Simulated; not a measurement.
A first try at a displacement scan with seeded SCF runs of LuZn, space group Pm-3m, using the DFT code, driven from Python.

Notebook, run cell by cell (the value of a cell's last expression is shown):

```python
import dft as az
import numpy as np
```

```python
vectors = np.array([
    [3.491, 0.0, 0.0],
    [0.0, 3.491, 0.0],
    [0.0, 0.0, 3.491],
])
crystal = (
    az.Lattice.of(vectors)
    .atom('Lu', [0.0, 0.0, 0.0])
    .atom('Zn', [0.5, 0.5, 0.5])
)
```

```python
crystal.resolved().tree()['lattice']
```

    ((3.491, 0.0, 0.0), (0.0, 3.491, 0.0), (0.0, 0.0, 3.491))

```python
start = np.array(crystal.resolved().sites[0].position)
previous, rows = None, []
for step in range(4):
    target = start + step * 0.005 * np.eye(3)[1]
    base = (
        crystal.move(0, to=target).calculation()
        .functional(az.Functional.R2SCAN, dispersion='d3bj')
        .pseudopotentials('paw')
        .basis(23 * az.Ha)
        .kpoints(5)
        .occupations('cold', width=0.1)
        .forces()
    )
    session = base.session()
    if previous is not None:
        session.seed_next_step(previous)
    previous = session.plan(retain='density').execute()
    r = previous.report()
    rows.append((step, r['lagrangian_ev'], float(np.linalg.norm(r['forces_ev_ang'][0])), r['n_iterations'], r['n_symmetry_ops']))
rows = [(row[0], 1000 * (row[1] - rows[0][1]), *row[2:]) for row in rows]
print('          step          dE meV  force on it eV/A      iterations      operations')
for row in rows:
    print(f'{str(row[0]):>14s}  {row[1]:14.3f}  {row[2]:16.4f}  {row[3]:14d}  {row[4]:14d}')
```

    DeckWarning: the engine holds no damping parameters fitted to this dispersion correction and functional, so the run takes those fitted to r2scan beside the three-body term, which d3bj leaves out (hamiltonian.dispersion, under Limitations)
    Traceback (most recent call last):
      File "<cell 4>", line 18, in <module>
        r = previous.report()
    TypeError: 'dict' object is not callable

Find the fault and give the corrected session.

The fault: report is a dict, not a method. The correction:

```diff
--- before
+++ after
@@
     previous = session.plan(retain='density').execute()
-    r = previous.report()
+    r = previous.report
     rows.append((step, r['lagrangian_ev'], float(np.linalg.norm(r['forces_ev_ang'][0])), r['n_iterations'], r['n_symmetry_ops']))
```

The cells in order, each with its output:

(earlier cells as before)

```python
start = np.array(crystal.resolved().sites[0].position)
previous, rows = None, []
for step in range(4):
    target = start + step * 0.005 * np.eye(3)[1]
    base = (
        crystal.move(0, to=target).calculation()
        .functional(az.Functional.R2SCAN, dispersion='d3bj')
        .pseudopotentials('paw')
        .basis(23 * az.Ha)
        .kpoints(5)
        .occupations('cold', width=0.1)
        .forces()
    )
    session = base.session()
    if previous is not None:
        session.seed_next_step(previous)
    previous = session.plan(retain='density').execute()
    r = previous.report
    rows.append((step, r['lagrangian_ev'], float(np.linalg.norm(r['forces_ev_ang'][0])), r['n_iterations'], r['n_symmetry_ops']))
rows = [(row[0], 1000 * (row[1] - rows[0][1]), *row[2:]) for row in rows]
print('          step          dE meV  force on it eV/A      iterations      operations')
for row in rows:
    print(f'{str(row[0]):>14s}  {row[1]:14.3f}  {row[2]:16.4f}  {row[3]:14d}  {row[4]:14d}')
```

    DeckWarning: the engine holds no damping parameters fitted to this dispersion correction and functional, so the run takes those fitted to r2scan beside the three-body term, which d3bj leaves out (hamiltonian.dispersion, under Limitations)
              step          dE meV  force on it eV/A      iterations      operations
                 0           0.000            0.0000               9              48
                 1           0.465            0.0533               7               8
                 2           1.861            0.1066               7               8
                 3           4.188            0.1600               7               8

What to keep in mind:
- Dispersion corrections can be off by several per cent in the lattices of metals, and by several GPa in the pressure at a fixed cell.
- The mesh is modest for a metal, so energies can be off by several to tens of meV an atom and pressures by half a GPa or more; differences at equal mesh fare better.
- The starting cell is as deposited in a crystallographic database; the results hold for this polymorph, which needn't be the stable one.
- Warnings are shown shortened and without file and line.
- The first step keeps the crystal's symmetry; the moved atom lowers it.
- It ran for 21 s on 1 thread of Arm Neoverse V2, with other jobs on the host, peak memory 0.53 GiB.

(Lines on the test bed's own set-up are left out of the output.)
